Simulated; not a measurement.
# CH4InOS radical: single points with varied inputs

Aim: run CH4InOS radical under a spread of inputs, and see what each costs and gives.

The runs use an electronic-structure code, Gaussian basis; the settings change from run to run.

## (1) The molecule

The geometry comes from an earlier relaxation with PBE0-D4 in a triple-zeta def2 set; it is a stationary point, not always the lowest conformer. In takes a core potential in def2 sets; no spin-orbit term is included.

SMILES `C[O][In][SH]`, 8 atoms, charge 0, spin multiplicity 2.

Atoms are counted from 1 here; the program's logs count them from 0.

Bond lengths: C1–O2 1.397 Å, C1–H5 1.098 Å, C1–H6 1.098 Å, C1–H7 1.097 Å, O2–In3 2.010 Å, In3–S4 2.432 Å, S4–H8 1.347 Å. Angles: O2–C1–H5 112.8°, O2–C1–H6 112.8°, O2–C1–H7 108.3°, H5–C1–H6 107.9°, H5–C1–H7 107.3°, H6–C1–H7 107.3°, C1–O2–In3 128.3°, O2–In3–S4 109.3°, In3–S4–H8 89.3°.

## (2) r2SCAN50/x2c-TZVPPall

Options: D3(BJ) dispersion.

Input file in.yaml:

```yaml
crystal:
  periodic: [false, false, false]
  atoms:
    - {symbol: C, position_ang: [0.651417, 1.405027, -0.080954]}
    - {symbol: O, position_ang: [0.251856, 0.071139, 0.034855]}
    - {symbol: In, position_ang: [-1.591160, -0.701340, -0.183101]}
    - {symbol: S, position_ang: [-1.499976, -3.105884, 0.168163]}
    - {symbol: H, position_ang: [0.469719, 1.819089, -1.081639]}
    - {symbol: H, position_ang: [0.162126, 2.061602, 0.650722]}
    - {symbol: H, position_ang: [1.731128, 1.458013, 0.103338]}
    - {symbol: H, position_ang: [-0.175110, -3.007637, 0.388615]}
basis:
  gaussian: {orbitals: x2c-TZVPPall}
magnetization: {spin_polarized: true, initial_magnetization: 1}
hamiltonian: {xc: {name: r2SCAN50}, dispersion: d3bj}
output: {forces: true}
```

Started as:

```sh
$ dft run in.yaml --threads 4 --pin off --events-out ev --progress --plain --max-ram 10444MiB
```

Log, shortened:

```text
Warning: the engine holds no damping parameters fitted to this dispersion correction and functional, so the run takes those fitted to r2scan50 beside the three-body term, which d3bj leaves out (hamiltonian.dispersion, under Limitations)
Functional definition: r2SCAN50
  name "r2SCAN50"
  cite "Bursch, Neugebauer, Ehlert & Grimme, J. Chem. Phys. 156, 134105 (2022) doi:10.1063/5.0086040"
  cite "Furness, Kaplan, Ning, Perdew & Sun, J. Phys. Chem. Lett. 11, 8208 (2020) doi:10.1021/acs.jpclett.0c02405"
  cite "Furness, Kaplan, Ning, Perdew & Sun, J. Phys. Chem. Lett. 11, 9248 (2020) doi:10.1021/acs.jpclett.0c03077"
  parent r2scan
[...]
1686 factors; their error is unknown
[...]
mean field -174045.46684916 eV, -6396.0529344521 hartree, gradient 8.7e-5 eV, S^2 0.761245; 0 other end points of the search recorded, 0 dependent functions left out
[...]
reference -174045.46685871 eV, -6396.0529348030 hartree; 42, 41 occupied and 178, 179 virtual orbitals, 1686 factors
Total energy: -174045.52747400 eV, -6396.0551623739 hartree
Relativity: scalar
Atom 0 at     0.651417     1.405027    -0.080954 Å, force     0.051597    -0.151820     0.030955 eV/Å
Atom 1 at     0.251856     0.071139     0.034855 Å, force    -0.365424     0.308243    -0.108017 eV/Å
Atom 2 at    -1.591160    -0.701340    -0.183101 Å, force     0.521117    -0.075436     0.102527 eV/Å
Atom 3 at    -1.499976    -3.105884     0.168163 Å, force     0.313943     0.323658     0.010421 eV/Å
Atom 4 at     0.469719     1.819089    -1.081639 Å, force     0.035935    -0.150450     0.319776 eV/Å
Atom 5 at     0.162126     2.061602     0.650722 Å, force     0.135003    -0.228104    -0.236669 eV/Å
Atom 6 at     1.731128     1.458013     0.103338 Å, force    -0.364401    -0.003176    -0.064238 eV/Å
Atom 7 at    -0.175110    -3.007637     0.388615 Å, force    -0.327770    -0.022916    -0.054754 eV/Å
Dipole moment:    -0.227724     0.430299    -0.100281 e Å
```

Wall time 4.2 s (4 threads of AMD EPYC 9R45, shared host); peak memory 1.1 GiB.

Largest force 0.536 eV/Å, dipole 2.39 D, ⟨S²⟩ 0.761.

## (3) LC-wPBE/STO-3G

This run has multiplicity 4, atoms shaken by 0.15 Å, a grid of angular degree 47.

Input file in.yaml:

```yaml
crystal:
  periodic: [false, false, false]
  atoms:
    - {symbol: C, position_ang: [0.921826, 1.338563, -0.165247]}
    - {symbol: O, position_ang: [0.242825, 0.244857, 0.156117]}
    - {symbol: In, position_ang: [-1.379439, -0.731937, -0.206518]}
    - {symbol: S, position_ang: [-1.520521, -3.337346, 0.072028]}
    - {symbol: H, position_ang: [0.437773, 2.072743, -0.934409]}
    - {symbol: H, position_ang: [0.271209, 2.214793, 0.706330]}
    - {symbol: H, position_ang: [1.872903, 1.341072, 0.071281]}
    - {symbol: H, position_ang: [-0.147718, -2.990177, 0.436681]}
basis:
  gaussian: {orbitals: STO-3G, final_grid: {core_spheres: 20, valence_spheres: 16, degree: 47}}
magnetization: {spin_polarized: true, initial_magnetization: 3}
hamiltonian: {xc: {name: LC-wPBE}}
```

The command is unchanged.

Log, shortened:

```text
Functional definition: LC-wPBE
  name "LC-wPBE"
  cite "Vydrov & Scuseria, J. Chem. Phys. 125, 234109 (2006) doi:10.1063/1.2409292"
  cite "Heyd & Scuseria, J. Chem. Phys. 120, 7274 (2004) doi:10.1063/1.1668634"
  cite "Ernzerhof & Perdew, J. Chem. Phys. 109, 3313 (1998) doi:10.1063/1.476928"
  cite "Perdew, Burke & Ernzerhof, Phys. Rev. Lett. 77, 3865 (1996) doi:10.1103/PhysRevLett.77.3865"
  parent pbe
[...]
664 factors; integrals over basis functions are off by at most 4.6e-5 eV
195 factors; integrals over basis functions are off by at most 4.4e-6 eV
[...]
mean field -168487.04108699 eV, -6191.7845553285 hartree, gradient 3.0e-5 eV, S^2 3.766957; 6 other end points of the search recorded, 0 dependent functions left out
reference -168487.04108699 eV, -6191.7845553287 hartree; 43, 40 occupied and 7, 10 virtual orbitals, 664 factors
Total energy: -168487.04108699 eV, -6191.7845553287 hartree
```

Run time: 1.1 s. Hardware: 4 threads of AMD EPYC 9R45, shared host.

⟨S²⟩ 3.767.

## (4) SVWN5/def2-mTZVPP

Set apart from the defaults: finite nuclei.

Input file in.yaml:

```yaml
crystal:
  periodic: [false, false, false]
  atoms:
    - {symbol: C, position_ang: [0.651417, 1.405027, -0.080954]}
    - {symbol: O, position_ang: [0.251856, 0.071139, 0.034855]}
    - {symbol: In, position_ang: [-1.591160, -0.701340, -0.183101]}
    - {symbol: S, position_ang: [-1.499976, -3.105884, 0.168163]}
    - {symbol: H, position_ang: [0.469719, 1.819089, -1.081639]}
    - {symbol: H, position_ang: [0.162126, 2.061602, 0.650722]}
    - {symbol: H, position_ang: [1.731128, 1.458013, 0.103338]}
    - {symbol: H, position_ang: [-0.175110, -3.007637, 0.388615]}
basis:
  gaussian: {orbitals: def2-mTZVPP, nuclear_model: gaussian}
magnetization: {spin_polarized: true, initial_magnetization: 1}
hamiltonian: {xc: {name: SVWN5}}
output: {forces: true}
```

Same command.

Log, shortened:

```text
Functional definition: SVWN5
  name "SVWN5"
  cite "Dirac, Proc. Camb. Phil. Soc. 26, 376 (1930) doi:10.1017/S0305004100016108"
  cite "Slater, Phys. Rev. 81, 385 (1951) doi:10.1103/PhysRev.81.385"
  cite "Vosko, Wilk & Nusair, Can. J. Phys. 58, 1200 (1980) doi:10.1139/p80-159"
[...]
1179 factors; their error is unknown
[...]
mean field -19089.75055416 eV, -701.5353933677 hartree, gradient 2.1e-5 eV, S^2 0.751304; 2 other end points of the search recorded, 0 dependent functions left out
[...]
reference -19089.75059948 eV, -701.5353950333 hartree; 28, 27 occupied and 98, 99 virtual orbitals, 1179 factors
Total energy: -19089.75059948 eV, -701.5353950333 hartree
Atom 0 at     0.651417     1.405027    -0.080954 Å, force    -0.244921    -0.346075     0.005324 eV/Å
Atom 1 at     0.251856     0.071139     0.034855 Å, force     0.293931     0.171058     0.027901 eV/Å
Atom 2 at    -1.591160    -0.701340    -0.183101 Å, force    -0.245499    -0.046394    -0.036972 eV/Å
Atom 3 at    -1.499976    -3.105884     0.168163 Å, force    -0.421861    -0.089286    -0.062056 eV/Å
Atom 4 at     0.469719     1.819089    -1.081639 Å, force    -0.029748     0.100417    -0.303197 eV/Å
Atom 5 at     0.162126     2.061602     0.650722 Å, force    -0.125304     0.176137     0.236729 eV/Å
Atom 6 at     1.731128     1.458013     0.103338 Å, force     0.344644    -0.018578     0.063870 eV/Å
Atom 7 at    -0.175110    -3.007637     0.388615 Å, force     0.428759     0.052722     0.068401 eV/Å
Dipole moment:    -0.044421     0.459656    -0.071994 e Å
```

Wall time 0.55 s (4 threads of AMD EPYC 9R45, shared host).

Largest force 0.437 eV/Å, dipole 2.24 D, ⟨S²⟩ 0.751.

## (5) revPBE0/ANO-RCC-VTZP

This run has D3(BJ) dispersion, high accuracy.

in.yaml, as its differences from that of step 4:

```diff
@@ -12,5 +12,6 @@
 basis:
-  gaussian: {orbitals: def2-mTZVPP, nuclear_model: gaussian}
+  gaussian: {orbitals: ANO-RCC-VTZP}
 magnetization: {spin_polarized: true, initial_magnetization: 1}
-hamiltonian: {xc: {name: SVWN5}}
+hamiltonian: {xc: {name: revPBE0}, dispersion: d3bj}
+accuracy: high
 output: {forces: true}
```

Launched as before.

Log, shortened:

```text
Functional definition: revPBE0
  name "revPBE0"
  cite "Zhang & Yang, Phys. Rev. Lett. 80, 890 (1998) doi:10.1103/PhysRevLett.80.890"
  cite "Adamo & Barone, J. Chem. Phys. 110, 6158 (1999) doi:10.1063/1.478522"
  cite "Perdew, Burke & Ernzerhof, Phys. Rev. Lett. 77, 3865 (1996) doi:10.1103/PhysRevLett.77.3865"
[...]
4101 factors; integrals over basis functions are off by at most 5.1e-9 eV
[...]
mean field -174039.26778108 eV, -6395.8251229018 hartree, gradient 3.0e-8 eV, S^2 0.755746; 0 other end points of the search recorded, 0 dependent functions left out
[...]
reference -174039.26778942 eV, -6395.8251232084 hartree; 42, 41 occupied and 176, 177 virtual orbitals, 4101 factors
Total energy: -174039.59816150 eV, -6395.8372641586 hartree
Relativity: scalar
Atom 0 at     0.651417     1.405027    -0.080954 Å, force     0.069598     0.168538    -0.010741 eV/Å
Atom 1 at     0.251856     0.071139     0.034855 Å, force     0.045320    -0.098702     0.021560 eV/Å
Atom 2 at    -1.591160    -0.701340    -0.183101 Å, force    -0.086224     0.076535    -0.025963 eV/Å
Atom 3 at    -1.499976    -3.105884     0.168163 Å, force    -0.006729    -0.113586     0.014693 eV/Å
Atom 4 at     0.469719     1.819089    -1.081639 Å, force    -0.004635    -0.013073     0.013755 eV/Å
Atom 5 at     0.162126     2.061602     0.650722 Å, force     0.000002    -0.016287    -0.010713 eV/Å
Atom 6 at     1.731128     1.458013     0.103338 Å, force    -0.023949    -0.003255    -0.003762 eV/Å
Atom 7 at    -0.175110    -3.007637     0.388615 Å, force     0.006616    -0.000169     0.001172 eV/Å
Dipole moment:    -0.185955     0.431228    -0.093028 e Å
```

It took 77 s on 4 threads of AMD EPYC 9R45, shared host; peak memory 2.2 GiB.

Largest force 0.183 eV/Å, dipole 2.30 D, ⟨S²⟩ 0.756.

## (6) wB97X-V/x2c-TZVPPall

in.yaml, as its differences from that of step 5:

```diff
@@ -12,6 +12,5 @@
 basis:
-  gaussian: {orbitals: ANO-RCC-VTZP}
+  gaussian: {orbitals: x2c-TZVPPall}
 magnetization: {spin_polarized: true, initial_magnetization: 1}
-hamiltonian: {xc: {name: revPBE0}, dispersion: d3bj}
-accuracy: high
+hamiltonian: {xc: {name: wB97X-V}}
 output: {forces: true}
```

Same command.

Log, shortened:

```text
Functional definition: wB97X-V
  name "wB97X-V"
  cite "Mardirossian & Head-Gordon, Phys. Chem. Chem. Phys. 16, 9904 (2014) doi:10.1039/C3CP54374A"
  cite "Becke, J. Chem. Phys. 107, 8554 (1997) doi:10.1063/1.475007"
  cite "Vydrov & Van Voorhis, J. Chem. Phys. 133, 244103 (2010) doi:10.1063/1.3521275"
[...]
      + integral(e_c_pw_opposite_spin*poly(b97_u_opposite, cos0, cos1)) + vv10(b, c)
1526 factors; their error is unknown
275 factors; integrals over basis functions are off by at most 2.0e-5 eV
[...]
mean field -174039.39214525 eV, -6395.8296932008 hartree, gradient 4.0e-5 eV, S^2 0.757908; 0 other end points of the search recorded, 0 dependent functions left out
[...]
reference -174039.39214380 eV, -6395.8296931478 hartree; 42, 41 occupied and 178, 179 virtual orbitals, 1526 factors
Total energy: -174039.39214380 eV, -6395.8296931478 hartree
Relativity: scalar
Atom 0 at     0.651417     1.405027    -0.080954 Å, force     0.168864     0.319797    -0.014259 eV/Å
Atom 1 at     0.251856     0.071139     0.034855 Å, force    -0.289089    -0.394292     0.003700 eV/Å
Atom 2 at    -1.591160    -0.701340    -0.183101 Å, force     0.166819    -0.089730     0.041929 eV/Å
Atom 3 at    -1.499976    -3.105884     0.168163 Å, force     0.087939     0.181522    -0.009708 eV/Å
Atom 4 at     0.469719     1.819089    -1.081639 Å, force    -0.018324    -0.005394    -0.010684 eV/Å
Atom 5 at     0.162126     2.061602     0.650722 Å, force    -0.020788    -0.003022     0.004667 eV/Å
Atom 6 at     1.731128     1.458013     0.103338 Å, force    -0.007303     0.014013    -0.003241 eV/Å
Atom 7 at    -0.175110    -3.007637     0.388615 Å, force    -0.088118    -0.022894    -0.012404 eV/Å
Dipole moment:    -0.194486     0.433087    -0.094798 e Å
```

Wall time 5.5 s (4 threads of AMD EPYC 9R45, shared host); peak memory 1.2 GiB.

Largest force 0.489 eV/Å, dipole 2.33 D, ⟨S²⟩ 0.758.

(Continued in part 2 of 2.)
